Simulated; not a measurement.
# YAlGe: straining the crystal, biaxial strain in the a-b plane, part 3 of 3

Aim: apply biaxial strain in the a-b plane to YAlGe from -1.5 to +1.5 %, where the length and tilt of c and the atoms relax, and follow energy, stress and any gap.

DFT PBEsol, scalar-relativistic, plane waves, PAW. Earlier steps stand in the parts before.

### Step 4. At +1.5 %

input.yaml

```yaml
crystal:
  lattice:
    - [4.0838701709, 0.0, 0.0]
    - [0.0, 10.4755853106, 0.0]
    - [0.0, 0.0, 5.6742628827]
  atoms:
    - { symbol: "Y", position: [0.0, 0.3091390861, 0.25] }
    - { symbol: "Y", position: [0.5, 0.1908609139, 0.75] }
    - { symbol: "Y", position: [0.5, 0.8091390861, 0.25] }
    - { symbol: "Y", position: [0.0, 0.6908609139, 0.75] }
    - { symbol: Al, position: [0.0, 0.0, 0.0] }
    - { symbol: Al, position: [0.0, 0.0, 0.5] }
    - { symbol: Al, position: [0.5, 0.5, 0.0] }
    - { symbol: Al, position: [0.5, 0.5, 0.5] }
    - { symbol: Ge, position: [0.5, 0.1050338569, 0.25] }
    - { symbol: Ge, position: [0.0, 0.3949661431, 0.75] }
    - { symbol: Ge, position: [0.0, 0.6050338569, 0.25] }
    - { symbol: Ge, position: [0.5, 0.8949661431, 0.75] }
basis:
  ecutwfc: 420
kpoints:
  mp_grid: { grid: [10, 4, 6] }
hamiltonian:
  xc: pbesol
scf:
  occupations: { method: gaussian, width: 0.1 }
output:
  forces: true
  stress: true
  eigenvalues: true
relax:
  adjacent_minimum: "off"
  f_tol: 0.008
  max_steps: 40
  cell: { stress_tol: 0.015, fix: [a, b, gamma] }
```

The run is started by

```console
> dft run input.yaml --threads 1 --pin off --max-ram 2560MiB --backend cpu --events-out ev --progress --plain --runs-dir out
```

Standard output:

```text
Warning: RAYON_NUM_THREADS=1 ignored (pool sized by the plan → 1); use --threads N
Engine: dft, aarch64-unknown-linux-gnu
Pseudopotentials: kind: paw
Pseudopotential: Y, paw, valence charge 11, recommended cutoff 420 eV (normal), Y.paw
Pseudopotential: Al, paw, valence charge 3, recommended cutoff 420 eV (normal), Al.paw
Pseudopotential: Ge, paw, valence charge 14, recommended cutoff 420 eV (normal), Ge.paw
Functional definition: PBEsol
  exchange = pbesol_x
  correlation = pbesol_c
Crystal: 12 atoms, lattice volume = 242.750 Å³
Basis set: ecut = 420 eV, 4749 PW (Γ), exchange–correlation on 60×144×80 points (8 copies of the dense FFT grid, shifted against one another)
Bands: 68, of which v1, the nominal top of the filled ones, is band 56 counted from 1 (55 counted from 0)
Symmetry: 16 space group operations
Space group: Cmcm (ITA 63), of the structure as read, at distance tolerance 6.2e-5 Å
k-points: 72 of 240
Non-local potential: Y, projectors of the file, l = 0: 3, l = 1: 2, l = 2: 2, l = 3: 1
Non-local potential: Al, projectors of the file, l = 0: 2, l = 1: 2, l = 2: 1
Non-local potential: Ge, projectors of the file, l = 0: 2, l = 1: 2, l = 2: 3, l = 3: 1
PAW form: soft (Blöchl's): semilocal exchange-correlation on the pseudo side does not see the compensation charge
PAW frozen core: Y, regenerated for the run's functional, and the local potential with it (the file was generated under x = pbe(κ = 0.804, μ = 0.2195149727645171), c = pbe(β = 0.06672455060314922))
PAW frozen core: Al, regenerated for the run's functional, and the local potential with it (the file was generated under x = pbe(κ = 0.804, μ = 0.2195149727645171), c = pbe(β = 0.06672455060314922))
PAW frozen core: Ge, regenerated for the run's functional, and the local potential with it (the file was generated under x = pbe(κ = 0.804, μ = 0.2195149727645171), c = pbe(β = 0.06672455060314922))
PAW one-centre angular grid: Y, 590 points (default); XC on 64 Gauss nodes
PAW one-centre angular grid: Al, 110 points (default); XC on 64 Gauss nodes
PAW one-centre angular grid: Ge, 590 points (default); XC on 64 Gauss nodes
Initial density: superposition of atomic densities (neutral atoms: chi_scale 0, normalization atom), corrected by the library's trained network
Initial wavefunctions: pseudopotential atomic-orbital guess
Functional: x = pbesol(κ = 0.804, μ = 0.12345679012345678), c = pbesol(β = 0.046)
SCF iter   1: F=—  HF=-34301.130767 eV  |F-HF|=—  |Δ(HF+E_count)|=         —  Δρ=2.71e-3  dr2=1.82e-2  ethr=1.77e-3  ⟨swp⟩=6.2  Hψ=20284  notcnv=0  defer=4
preconditioner: auto → Kerker (q_TF=auto, 2.398 Å⁻¹)  [metal: Δε(μ)=0.013 eV  Ē_g=17.937 eV  σ=0.100 eV  W_gap=0.07  n_scr=60 (ndim 8)  ℏωp=24.3 eV  f_vac=0.000  D(μ)=3.82/eV (n_scr^D=20)]
SCF iter   2: F=—  HF=-34301.128873 eV  |F-HF|=—  |Δ(HF+E_count)|=   1.89e-3  Δρ=1.59e-3  dr2=7.14e-3  ethr=1.62e-5  ⟨swp⟩=2.7  Hψ=9511  notcnv=0  defer=9
SCF iter   3: F=—  HF=-34301.127925 eV  |F-HF|=—  |Δ(HF+E_count)|=   9.48e-4  Δρ=4.74e-4  dr2=6.79e-4  ethr=6.37e-6  ⟨swp⟩=2.3  Hψ=6692  notcnv=0  defer=9
SCF iter   4: F=—  HF=-34301.127534 eV  |F-HF|=—  |Δ(HF+E_count)|=   3.91e-4  Δρ=1.46e-4  dr2=6.24e-5  ethr=6.07e-7  ⟨swp⟩=2.0  Hψ=8256  notcnv=0  defer=9
SCF iter   5: F=—  HF=-34301.127658 eV  |F-HF|=—  |Δ(HF+E_count)|=   1.24e-4  Δρ=3.42e-5  dr2=3.00e-6  ethr=5.57e-8  ⟨swp⟩=2.0  Hψ=8269  notcnv=0  defer=9
SCF iter   6: F=—  HF=-34301.127657 eV  |F-HF|=—  |Δ(HF+E_count)|=   9.68e-7  Δρ=1.00e-5  dr2=3.47e-7  ethr=2.68e-9  ⟨swp⟩=2.0  Hψ=8254  notcnv=0  defer=9
SCF iter   7: F=-34301.127657 eV  HF=-34301.127657 eV  |F-HF|=3.80e-9  |Δ(HF+E_count)|=   6.49e-8  Δρ=1.46e-6  dr2=8.01e-9  ethr=8.93e-11  ⟨swp⟩=9.0  Hψ=18354  notcnv=0
SCF 1 converged in 7 iterations: F = -34301.127657 eV  dr2 = 8.01e-9
relax step   1: F+E_penalty+E_count = -34301.12765659 eV  Δ(F+E_penalty+E_count) = +0.000e0 eV  max|allowed force component| = 5.856e-2 eV/Å  Δτ_max = 0.0000 Å  P = -1.660 GPa  Ω = 242.750 Å³  fix = [a, b, gamma]  reactions: a -2.963, b -2.729 GPa  (7 SCF iters, dr2 threshold 1.00e-7 eV, accepted)
Crystal: 12 atoms, lattice volume = 244.450 Å³
Basis set: ecut = 420 eV, 4789 PW (Γ), exchange–correlation on 60×144×80 points (8 copies of the dense FFT grid, shifted against one another)
Initial density: handed on by an earlier stage of this run
Initial wavefunctions: those handed on with the density
iter 1 solved again at ethr=4.62e-6 eV; its pass at ethr=3.10e-3 eV (dr2=5.17e-3 eV) is discarded
SCF iter   1: F=—  HF=-34301.130388 eV  |F-HF|=—  |Δ(HF+E_count)|=         —  Δρ=1.22e-3  dr2=5.56e-3  ethr=4.62e-6  ⟨swp⟩=2.1  Hψ=21947  notcnv=0
preconditioner: auto → Kerker (q_TF=auto, 2.395 Å⁻¹)  [metal: Δε(μ)=0.011 eV  Ē_g=17.935 eV  σ=0.100 eV  W_gap=0.06  n_scr=60 (ndim 8)  ℏωp=24.2 eV  f_vac=0.000  D(μ)=3.68/eV (n_scr^D=16)]
SCF iter   2: F=—  HF=-34301.129352 eV  |F-HF|=—  |Δ(HF+E_count)|=   1.04e-3  Δρ=6.89e-4  dr2=1.85e-3  ethr=4.62e-6  ⟨swp⟩=1.1  Hψ=4910  notcnv=0
SCF iter   3: F=—  HF=-34301.128827 eV  |F-HF|=—  |Δ(HF+E_count)|=   5.25e-4  Δρ=9.17e-5  dr2=2.90e-5  ethr=1.65e-6  ⟨swp⟩=3.0  Hψ=8490  notcnv=0
SCF iter   4: F=—  HF=-34301.128966 eV  |F-HF|=—  |Δ(HF+E_count)|=   1.39e-4  Δρ=4.53e-5  dr2=5.64e-6  ethr=2.59e-8  ⟨swp⟩=2.0  Hψ=8645  notcnv=0
SCF iter   5: F=-34301.128962 eV  HF=-34301.128962 eV  |F-HF|=1.83e-7  |Δ(HF+E_count)|=   3.57e-6  Δρ=1.44e-5  dr2=5.39e-7  ethr=1.07e-9  ⟨swp⟩=7.0  Hψ=19105  notcnv=0
SCF 2 converged in 5 iterations: F = -34301.128962 eV  dr2 = 5.39e-7
relax step   2: F+E_penalty+E_count = -34301.12896223 eV  Δ(F+E_penalty+E_count) = -1.306e-3 eV  max|allowed force component| = 2.180e-2 eV/Å  Δτ_max = 0.0172 Å  P = -2.232 GPa  Ω = 244.450 Å³  energy of the carried Pulay correction = -2.733e-4 eV  fix = [a, b, gamma]  reactions: a -3.138, b -2.835 GPa  (5 SCF iters, dr2 threshold 1.20e-6 eV, accepted)
Crystal: 12 atoms, lattice volume = 243.630 Å³
Basis set: ecut = 420 eV, 4765 PW (Γ), exchange–correlation on 60×144×80 points (8 copies of the dense FFT grid, shifted against one another)
iter 1 solved again at ethr=4.91e-7 eV; its pass at ethr=3.10e-3 eV (dr2=5.50e-4 eV) is discarded
SCF iter   1: F=—  HF=-34301.131338 eV  |F-HF|=—  |Δ(HF+E_count)|=         —  Δρ=3.95e-4  dr2=6.39e-4  ethr=4.91e-7  ⟨swp⟩=2.5  Hψ=22130  notcnv=0
preconditioner: auto → Kerker (q_TF=auto, 2.397 Å⁻¹)  [metal: Δε(μ)=0.012 eV  Ē_g=17.937 eV  σ=0.100 eV  W_gap=0.07  n_scr=60 (ndim 8)  ℏωp=24.3 eV  f_vac=0.000  D(μ)=3.70/eV (n_scr^D=20)]
SCF iter   2: F=—  HF=-34301.131248 eV  |F-HF|=—  |Δ(HF+E_count)|=   9.05e-5  Δρ=2.28e-4  dr2=2.15e-4  ethr=4.91e-7  ⟨swp⟩=1.2  Hψ=4912  notcnv=0
SCF iter   3: F=—  HF=-34301.131188 eV  |F-HF|=—  |Δ(HF+E_count)|=   6.03e-5  Δρ=4.78e-5  dr2=5.01e-6  ethr=1.92e-7  ⟨swp⟩=2.1  Hψ=8374  notcnv=0
SCF iter   4: F=-34301.131183 eV  HF=-34301.131183 eV  |F-HF|=4.48e-7  |Δ(HF+E_count)|=   4.31e-6  Δρ=1.92e-5  dr2=1.05e-6  ethr=1.07e-9  ⟨swp⟩=6.8  Hψ=21200  notcnv=0
the search or the solves at the SCF's close seem to have found levels that the self-consistency loop had missed (the run counts 2). By its estimate they hold under 1e-12 electrons; where the run keeps them, the occupations were computed again with them
SCF 3 converged in 4 iterations: F = -34301.131183 eV  dr2 = 1.05e-6
relax step   3: F+E_penalty+E_count = -34301.13118278 eV  Δ(F+E_penalty+E_count) = -2.221e-3 eV  max|allowed force component| = 4.768e-3 eV/Å  Δτ_max = 0.0045 Å  P = -1.951 GPa  Ω = 243.630 Å³  energy of the carried Pulay correction = -1.416e-4 eV  fix = [a, b, gamma]  reactions: a -3.054, b -2.750 GPa  (4 SCF iters, dr2 threshold 1.20e-6 eV, accepted)
Crystal: 12 atoms, lattice volume = 243.565 Å³
iter 1 solved again at ethr=5.07e-8 eV; its pass at ethr=3.10e-3 eV (dr2=5.68e-5 eV) is discarded
SCF iter   1: F=—  HF=-34301.131085 eV  |F-HF|=—  |Δ(HF+E_count)|=         —  Δρ=1.35e-4  dr2=5.95e-5  ethr=5.07e-8  ⟨swp⟩=2.3  Hψ=19669  notcnv=0
preconditioner: auto → Kerker (q_TF=auto, 2.397 Å⁻¹)  [metal: Δε(μ)=0.011 eV  Ē_g=17.940 eV  σ=0.100 eV  W_gap=0.06  n_scr=60 (ndim 8)  ℏωp=24.3 eV  f_vac=0.000  D(μ)=3.70/eV (n_scr^D=20)]
SCF iter   2: F=—  HF=-34301.131108 eV  |F-HF|=—  |Δ(HF+E_count)|=   2.32e-5  Δρ=7.69e-5  dr2=2.05e-5  ethr=5.07e-8  ⟨swp⟩=1.1  Hψ=4922  notcnv=0
SCF iter   3: F=—  HF=-34301.131102 eV  |F-HF|=—  |Δ(HF+E_count)|=   6.49e-6  Δρ=1.67e-5  dr2=7.78e-7  ethr=1.83e-8  ⟨swp⟩=2.0  Hψ=8626  notcnv=0
SCF iter   4: F=—  HF=-34301.131217 eV  |F-HF|=—  |Δ(HF+E_count)|=   1.15e-4  Δρ=6.65e-6  dr2=1.78e-7  ethr=6.94e-10  ⟨swp⟩=2.0  Hψ=8564  notcnv=0
SCF iter   5: F=—  HF=-34301.131217 eV  |F-HF|=—  |Δ(HF+E_count)|=   3.61e-8  Δρ=2.62e-6  dr2=1.13e-8  ethr=1.59e-10  ⟨swp⟩=2.2  Hψ=7064  notcnv=0
SCF iter   6: F=-34301.131217 eV  HF=-34301.131217 eV  |F-HF|=5.02e-10  |Δ(HF+E_count)|=   6.80e-9  Δρ=4.21e-7  dr2=5.34e-10  ethr=5.70e-12  ⟨swp⟩=4.1  Hψ=16928  notcnv=0
SCF 4 converged in 6 iterations: F = -34301.131217 eV  dr2 = 5.34e-10
relax step   4: F+E_penalty+E_count = -34301.13121670 eV  Δ(F+E_penalty+E_count) = -3.391e-5 eV  max|allowed force component| = 3.756e-3 eV/Å  Δτ_max = 0.0019 Å  P = -1.923 GPa  Ω = 243.565 Å³  energy of the carried Pulay correction = -1.312e-4 eV  fix = [a, b, gamma]  reactions: a -3.047, b -2.723 GPa  (6 SCF iters, dr2 threshold 6.39e-9 eV, accepted)
Initial wavefunctions: pseudopotential atomic-orbital guess (no wavefunctions were taken with the density)
iter 1 solved again at ethr=7.83e-8 eV; its pass at ethr=3.10e-3 eV (dr2=8.76e-5 eV) is discarded
SCF iter   1: F=—  HF=-34301.131231 eV  |F-HF|=—  |Δ(HF+E_count)|=         —  Δρ=2.11e-4  dr2=2.24e-6  ethr=7.83e-8  ⟨swp⟩=3.2  Hψ=31232  notcnv=0
preconditioner: auto → Kerker (q_TF=auto, 2.397 Å⁻¹)  [metal: Δε(μ)=0.012 eV  Ē_g=17.940 eV  σ=0.100 eV  W_gap=0.07  n_scr=60 (ndim 8)  ℏωp=24.3 eV  f_vac=0.000  D(μ)=3.70/eV (n_scr^D=20)]
SCF iter   2: F=—  HF=-34301.131365 eV  |F-HF|=—  |Δ(HF+E_count)|=   1.34e-4  Δρ=1.07e-4  dr2=5.76e-7  ethr=2.00e-9  ⟨swp⟩=2.0  Hψ=5590  notcnv=0
SCF iter   3: F=—  HF=-34301.131358 eV  |F-HF|=—  |Δ(HF+E_count)|=   7.26e-6  Δρ=4.88e-7  dr2=3.37e-10  ethr=5.14e-10  ⟨swp⟩=1.0  Hψ=4896  notcnv=0
SCF iter   4: F=—  HF=-34301.131358 eV  |F-HF|=—  |Δ(HF+E_count)|=  4.22e-10  Δρ=2.20e-7  dr2=9.36e-11  ethr=1.00e-12  ⟨swp⟩=7.7  Hψ=24122  notcnv=0
SCF iter   5: F=—  HF=-34301.131358 eV  |F-HF|=—  |Δ(HF+E_count)|=  2.18e-11  Δρ=1.22e-7  dr2=3.83e-11  ethr=1.00e-12  ⟨swp⟩=1.0  Hψ=4896  notcnv=0
SCF iter   6: F=-34301.131358 eV  HF=-34301.131358 eV  |F-HF|=7.28e-12  |Δ(HF+E_count)|=  7.28e-12  Δρ=1.75e-8  dr2=8.66e-13  ethr=1.00e-12  ⟨swp⟩=4.0  Hψ=19607  notcnv=0
SCF 5 converged in 6 iterations: F = -34301.131358 eV  dr2 = 8.66e-13
relax step   5: F+E_penalty+E_count = -34301.13135787 eV  Δ(F+E_penalty+E_count) = -1.412e-4 eV  max|allowed force component| = 3.769e-3 eV/Å  Δτ_max = 0.0000 Å  P = -1.922 GPa  Ω = 243.565 Å³  fix = [a, b, gamma]  reactions: a -3.048, b -2.723 GPa  stress off target by 4.20e-3 GPa on what of the cell is left free  SCF on the basis re-selected at this cell (its energy is not comparable with the rows above)  (6 SCF iters)
basis re-selected at this cell: Δ(F+E_penalty+E_count) = -1.412e-4 eV, ΔP = +0.001 GPa vs the last step (what re-selecting the basis moved, of the pressure what is left beyond the Pulay correction that the steps carried, after the strain that the cell walked since its last selection, with what the two solves' SCF thresholds leave and, on support functions, any second-order correction that the steps lacked; it is no measure of the basis error at this ecutwfc). This SCF's stress stands 4.20e-3 GPa from its target on what of the cell is left free (relax.cell.stress_tol is 1.50e-2 GPa) and its largest allowed force component is 3.77e-3 eV/Å (relax.f_tol is 8.00e-3 eV/Å): within both
SCF converged after 6 iterations
Free energy (F): -34301.131358 eV
Harris-Foulkes:  -34301.131358 eV  (|F-HF|=7.28e-12)
Internal energy: -34301.112861 eV  (E = F + TS)
E sigma→0 (E₀):  -34301.122110 eV
Entropy (-TS):   -0.018497 eV (-1.541 meV/atom)
Fermi energy:    10.606880 eV
--- Per-component energies (eV) ---
  E_band       = -810.209150
  E_kinetic    = 1766.909302
  E_local      = -12306.214205  (includes V_loc(G=0)·N_el)
  E_nonlocal   = 1925.443047
  E_hartree    = 5233.508921
  E_xc         = -1151.782200
  E_vxc        = -1178.253518  (∫ρ·V_xc dr)
  E_paw        = -20828.274798  (= ΣΔE_a)
  E_vpaw       = -1485.112776  (= ΣTr[D̂ρ^β])
  E_aug_tail   = 0.001198  (compensation charges beyond the density's cutoff)
  E_ewald      = -8945.047519
  E_core_change = 4.343392  (= ΣΔE_core)
  E_smearing   = -0.018497  (= −TS)
  E_closure    = 0.000000  (closes the sum)
  Σ components = -34301.131358   (vs F -34301.131358, Δ=0.00e0)
--- Forces (eV/Å), atoms counted from 1 ---
  atom   1  Y      0.00000000    -0.00376882     0.00000000
  atom   2  Y     -0.00000000     0.00376882     0.00000000
  atom   3  Y      0.00000000    -0.00376882     0.00000000
  atom   4  Y      0.00000000     0.00376882     0.00000000
  atom   5  Al     0.00000000     0.00000000     0.00000000
  atom   6  Al     0.00000000     0.00000000     0.00000000
  atom   7  Al     0.00000000     0.00000000     0.00000000
  atom   8  Al     0.00000000    -0.00000000     0.00000000
  atom   9  Ge    -0.00000000     0.00115679     0.00000000
  atom  10  Ge     0.00000000    -0.00115679     0.00000000
  atom  11  Ge    -0.00000000     0.00115679     0.00000000
  atom  12  Ge     0.00000000    -0.00115679     0.00000000
  max |Σ_I F_I| component: 1.30e-18 eV/Å
--- Stress (GPa, compression-positive) ---
       -3.047640       0.000000       0.000000
        0.000000      -2.722583       0.000000
        0.000000       0.000000       0.004202
  P = ⅓ Tr σ = -1.9220 GPa (-19.220 kbar)
--- Band table (eV; the first three rows and the last of 72) ---
  k-point 0: bands = ["-31.6774", "-31.6768", "-31.6482", "-31.6479", "-13.4676", "-13.4597", "-13.4591", "-13.4565", "-13.4557", "-13.4550", "-13.4548", "-13.4501", "-13.4469", "-13.4463", "-13.4432", "-13.4426", "-13.4271", "-13.4215", "-13.4184", "-13.4149", "-13.4127", "-13.4118", "-13.4114", "-13.4036", "-11.8726", "-11.8586", "-11.8296", "-11.7967", "-11.7898", "-11.7815", "-11.7121", "-11.7046", "-11.6302", "-11.6207", "-11.6086", "-11.6052", "-0.2429", "0.4052", "1.7569", "1.9369", "5.4765", "5.7277", "6.0079", "6.3524", "6.9394", "7.8986", "8.2197", "8.5526", "8.7658", "8.8168", "8.9675", "8.9968", "9.4681", "9.8608", "10.2504", "11.1166", "11.4007", "11.7073", "11.7321", "12.1018", "12.6511", "12.6668", "12.8336", "12.9108", "13.0362", "13.1244", "13.4549", "13.4552"]
  k-point 1: bands = ["-31.6754", "-31.6748", "-31.6501", "-31.6498", "-13.4682", "-13.4611", "-13.4610", "-13.4576", "-13.4568", "-13.4553", "-13.4546", "-13.4504", "-13.4467", "-13.4457", "-13.4432", "-13.4430", "-13.4266", "-13.4214", "-13.4169", "-13.4168", "-13.4136", "-13.4132", "-13.4080", "-13.4030", "-11.8791", "-11.8688", "-11.8054", "-11.8009", "-11.7906", "-11.7774", "-11.7050", "-11.6977", "-11.6299", "-11.6293", "-11.6153", "-11.6116", "-0.1202", "0.5018", "1.7279", "1.7586", "4.9619", "5.7878", "5.9233", "7.0607", "7.2118", "7.9590", "8.1510", "8.4505", "8.6132", "8.7887", "8.8133", "9.5395", "9.5596", "9.6189", "9.8928", "11.3381", "11.4625", "11.5865", "11.8966", "11.9794", "12.4285", "12.4324", "12.6380", "12.8480", "12.8836", "12.9943", "13.0461", "13.3123"]
  k-point 2: bands = ["-31.6700", "-31.6696", "-31.6553", "-31.6552", "-13.4686", "-13.4645", "-13.4638", "-13.4623", "-13.4573", "-13.4563", "-13.4537", "-13.4513", "-13.4463", "-13.4447", "-13.4442", "-13.4433", "-13.4252", "-13.4207", "-13.4202", "-13.4163", "-13.4130", "-13.4107", "-13.4065", "-13.4039", "-11.8879", "-11.8596", "-11.8404", "-11.8252", "-11.7426", "-11.7318", "-11.6856", "-11.6792", "-11.6555", "-11.6419", "-11.6339", "-11.6295", "0.2272", "0.7764", "1.3008", "1.5443", "4.7170", "5.5707", "6.0604", "7.1533", "7.6842", "8.1526", "8.4133", "8.4983", "8.6834", "8.7878", "8.9990", "9.1919", "9.4294", "9.8787", "9.9235", "10.6930", "11.4791", "11.7071", "11.8021", "11.9268", "11.9723", "12.2184", "12.2926", "12.3631", "12.8159", "12.9323", "12.9387", "13.0595"]
  k-point 71: bands = ["-31.6581", "-31.6581", "-31.6581", "-31.6581", "-13.4591", "-13.4591", "-13.4591", "-13.4591", "-13.4574", "-13.4574", "-13.4574", "-13.4574", "-13.4473", "-13.4473", "-13.4473", "-13.4473", "-13.4214", "-13.4214", "-13.4214", "-13.4214", "-13.4072", "-13.4072", "-13.4072", "-13.4072", "-11.8696", "-11.8696", "-11.8696", "-11.8696", "-11.7785", "-11.7785", "-11.7785", "-11.7785", "-11.6276", "-11.6276", "-11.6276", "-11.6276", "2.0910", "2.0910", "2.0910", "2.0910", "4.2542", "4.2542", "4.2542", "4.2542", "7.2659", "7.2659", "7.2659", "7.2659", "8.5590", "8.5590", "8.5590", "8.5590", "9.5724", "9.5724", "9.5724", "9.5724", "11.7561", "11.7561", "11.7561", "11.7561", "12.8924", "12.8924", "12.8924", "12.8924", "14.3216", "14.3216", "14.3216", "14.3216"]
--- Relaxed structure (4 steps of the walk, 4 accepted, 1 SCFs on fresh bases) ---
  F+E_penalty+E_count = -34301.13135787 eV   max|allowed force component| = 3.769e-3 eV/Å   (the final SCF, on the basis selected at the relaxed cell)
  cell:  # Å, volume = 243.5649 Å³
    - [4.0838701709, 1.5143042917617387e-129, 0.0]
    - [3.884360454843226e-129, 10.4755853106, 0.0]
    - [0.0, 0.0, 5.693305483429616]
  atoms:
    - { symbol: Y, position: [-6.908119807716021e-37, 0.3102826841285934, 0.25] }
    - { symbol: Y, position: [0.5, 0.18971731587140667, 0.75] }
    - { symbol: Y, position: [0.5, 0.8102826841285933, 0.25] }
    - { symbol: Y, position: [4.605413205144014e-38, 0.6897173158714067, 0.75] }
    - { symbol: Al, position: [4.605413205144014e-38, -2.0699600840220846e-20, 1.820820059699304e-35] }
    - { symbol: Al, position: [-1.3816239615432041e-37, -2.0699600840220846e-20, 0.5] }
    - { symbol: Al, position: [0.5, 0.5, 1.820820059699304e-35] }
    - { symbol: Al, position: [0.5, 0.5, 0.5] }
    - { symbol: Ge, position: [0.5, 0.10641870832822381, 0.25] }
    - { symbol: Ge, position: [4.605413205144014e-38, 0.3935812916717763, 0.75] }
    - { symbol: Ge, position: [4.605413205144014e-38, 0.6064187083282238, 0.25] }
    - { symbol: Ge, position: [0.5, 0.8935812916717762, 0.75] }
```

Run time: 5.7 min. Hardware: 1 thread of Arm Neoverse V2, shared host; peak memory 1 GiB.

Relaxation path:

| step | energy from step 1 (eV/cell) | largest force component (eV/Å) | pressure (GPa) | volume (Å³) |
| --- | --- | --- | --- | --- |
| 1 | 0.0000 | 0.0586 | -1.66 | 242.75 |
| 2 | -0.0013 | 0.0218 | -2.23 | 244.45 |
| 3 | -0.0035 | 0.0048 | -1.95 | 243.63 |
| 4 | -0.0036 | 0.0038 | -1.92 | 243.56 |
| 5 | -0.0037 | 0.0038 | -1.92 | 243.56 |

Step 1 is the start. Step 5 repeats the geometry before it on a plane-wave basis chosen anew for that cell, so its energy need not be comparable with the rows above.

|  | before | after | change |
| --- | --- | --- | --- |
| a (Å) | 4.084 | 4.084 | 0.0 % |
| b (Å) | 10.476 | 10.476 | 0.0 % |
| c (Å) | 5.674 | 5.693 | +0.3 % |
| volume (Å³/atom) | 20.23 | 20.30 | +0.3 % |
| shortest distance (Å) | 2.719 | 2.727 | +0.3 % |
| space group (0.01 Å) | Cmcm | Cmcm | same |

The run keeps the 16 symmetry operations of the start, so it could not have lowered the symmetry.

### Step 5. All strains together

Lengths are those of the vectors of the cell that was run; stresses in GPa:

```csv
strain (%),ΔE (meV/atom),a (Å),b (Å),c (Å),σxx,σyy,σzz
-1.5,6.1,3.963,10.166,5.757,3.58,3.42,0.01
+0.0,0.0,4.024,10.321,5.726,-0.03,0.02,-0.02
+1.5,5.6,4.084,10.476,5.693,-3.05,-2.72,0.00
```

ΔE is over the unstrained cell. Stress in GPa, positive in compression, on the Cartesian axes of the input. 

### Step 6. What came out

This closing draws on all 3 parts.

| quantity | value |
| --- | --- |
| largest energy cost | 6.1 meV/atom at -1.5 % |
| (1/V) d²E/dε², innermost pair | 422 GPa |
| strain of the free axis c per applied strain | -0.37 |

In words: The pair at ±1.5 % gives a curvature of 422 GPa, a rough value of twice the biaxial modulus; so few points cannot test it. The free axis c moves against the applied strain (factor -0.37).
